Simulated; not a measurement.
**BaTiO3 (P4mm): the volume at zero pressure**

Where does the pressure of BaTiO3 (P4mm) vanish?

The COD entry's cell or inner coordinates are ideal or old and differ from later refinements, so a difference from it is no clean test against experiment.

Program: an electronic-structure code. Level of theory: DFT r²SCAN, scalar-relativistic, plane waves, PAW. These are calculated values, not measurements.

### Step 1. The system as given

It takes space group P4mm (No. 99, tetragonal). Conventional cell: a = 4.000 Å, b = 4.000 Å, c = 4.018 Å, α = 90.00°, β = 90.00°, γ = 90.00°. Around Ba (site symmetry 4mm) lie 12 O at 2.79 to 2.88 Å. Ti (site symmetry 4mm) has 6 O at 1.89 to 2.13 Å as nearest neighbours. O (site symmetry 4mm) has 2 Ti at 1.89 to 2.13 Å as nearest neighbours. O (site symmetry 2mm) is surrounded by 2 Ti at 2.00 Å and 4 Ba at 2.79 to 2.88 Å.

Structure file:

```
Ba Ti O
1.0
     3.99980    0.00000    0.00000
     0.00000    3.99980    0.00000
     0.00000    0.00000    4.01800
Ba Ti O
1 1 3
Direct
  0.00000 0.00000 0.00000
  0.50000 0.50000 0.49000
  0.50000 0.50000 0.01900
  0.50000 0.00000 0.51700
  0.00000 0.50000 0.51700
```

Starting moments: Ti 1.00 μB.

### Step 2. First run, at the start cell

File input.yaml:

```yaml
crystal:
  lattice:
    - [3.9998, 0.0, 0.0]
    - [0.0, 3.9998, 0.0]
    - [0.0, 0.0, 4.018]
  atoms:
    - { symbol: Ba, position: [0.0, 0.0, 0.0] }
    - { symbol: Ti, position: [0.5, 0.5, 0.49], spin: 1.0 }
    - { symbol: O, position: [0.5, 0.5, 0.019] }
    - { symbol: O, position: [0.5, 0.0, 0.517] }
    - { symbol: O, position: [0.0, 0.5, 0.517] }
basis:
  ecutwfc: 420
  ecutrho_ratio: 4
kpoints:
  mp_grid: { grid: [6, 6, 6] }
hamiltonian:
  xc: pbe
scf:
  occupations: { method: gaussian, width: 0.05 }
output:
  forces: true
  stress: true
  eigenvalues: true
  populations: true
magnetization:
  spin_polarized: true
relax:
  f_tol: 0.03
  max_steps: 60
  cell: { stress_tol: 0.3 }
```

Started as:

```sh
$ dft run input.yaml --threads 4 --pin off --max-ram 10240MiB --backend cpu --events-out ev --progress --plain --runs-dir out
```

Further steps of the session: Another level, run 2; Volume adjusted, run 3; Next volume, run 4.

**Question.** What will these runs give? Wanted: volume; pressure; conventional cell; gap on the mesh.

The runs gave:

| quantity | value |
| --- | --- |
| volume | 12.972 Å³/atom |
| pressure | 0.06 GPa |
| conventional cell | a = 3.972 Å, b = 3.972 Å, c = 4.112 Å, α = 90.00°, β = 90.00°, γ = 90.00° |
| gap on the mesh | 2.23 eV |

The volume went from 12.86 to 12.97 Å³/atom (+0.9 %), where 0.06 GPa is left. A measured lattice constant a of BaTiO3 is 3.9905 Å (300 K; “X-ray diffractometry for the structure determination of a submicrometre single powder grain”, 2009, pmc:2678016); the calculated 3.972 Å misses it by -0.5 %. The calculation has no thermal expansion or zero-point motion. A run loses the moments it was seeded with; other starts can end magnetic.

These are semilocal Kohn-Sham gaps, which aren't the measured quantity. Such gaps usually fall short of the measured ones.

**Sources of the measured values.**

“X-ray diffractometry for the structure determination of a submicrometre single powder grain”, 2009, pmc:2678016 reports, for a bulk crystal of BaTiO3 at 300 K: lattice constant a 3.9905 ± 0.0013 Å.

Wall-clock times with 5 atoms in the input: PBE cell relaxation, 37 s; r2SCAN fixed-volume relaxation (3 runs), 37 to 47 s each. They ran on 4 threads of Intel Xeon Platinum 8488C (Sapphire Rapids). The times give a sense of scale, and aren't a controlled comparison. The hosts were shared, and the program was a development build.
